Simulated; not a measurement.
# Sn in [Kr] 4d10 5s2 5p2: an all-electron calculation

Aim: the levels, the sizes of the orbitals and the parts of the energy of neutral tin.

The numbers are computed with a radial shooting solver on a logarithmic mesh, Libxc functionals (Dirac Kohn-Sham, PBE, spin-unpolarised, spherical densities, finite nucleus; open shells are shared between the two j in proportion to 2j + 1), except any that are marked as measured or tabulated.

## (1) The atom as given

- element: tin (Z = 50)
- charge: 0
- electrons: 50
- configuration: [Kr] 4d10 5s2 5p2
- nuclear rms radius: 4.6519 fm

Outer shells as boxes (Hund's rule):

Sn
```
[Kr] core
4d [↑↓][↑↓][↑↓][↑↓][↑↓]
5s [↑↓]
5p [↑ ][↑ ][  ]
```

## (2) The calculation

Input:

```text
Z 50
configuration [Kr] 4d10 5s2 5p2 6s0 4f0 5d0 6p0
relativity Dirac
functional pbe,pbe
spin unpolarised
j_filling average
nucleus finite rms 4.6519 fm
c 137.035999084
```

Q: Predict the outcome of this run.

**Answer**, as computed:

```
                        quantity                   value
                    total energy     -6178.84000 hartree
exchange-correlation share of it                  2.67 %
                            −T/E                  1.0529
          highest occupied level        5p3/2, -3.557 eV
    most extended occupied level  5p3/2, <r> = 3.30 bohr
 radius at density 0.001 e/bohr³               4.73 bohr
    maxima of the radial density                       4
         ionisation energy, NIST         7.344 (exp.) eV
```

What this shows: 5 principal shells are occupied and 4 maxima appear in the radial density; where shells overlap, one shows as a shoulder or not at all. −T/E is 1.053: with relativity the kinetic term as defined here no longer equals −E. Minus the highest eigenvalue, 3.557 eV, is 48 % of the tabulated ionisation energy (7.344 eV); the potential of a semilocal functional falls off too fast, so its top eigenvalue is too shallow. Spin polarisation and multiplet splitting are left out. Sharing an open shell by 2j + 1 raises it above the true ground level by a part of the spin-orbit splitting, which enters the differences from NIST.

**Sources of the measured values.**

NIST reports: ionisation energy of Sn 7.34392 eV.

Time and hardware: the run behind this took 0.13 s of wall time on one thread (processor not recorded).
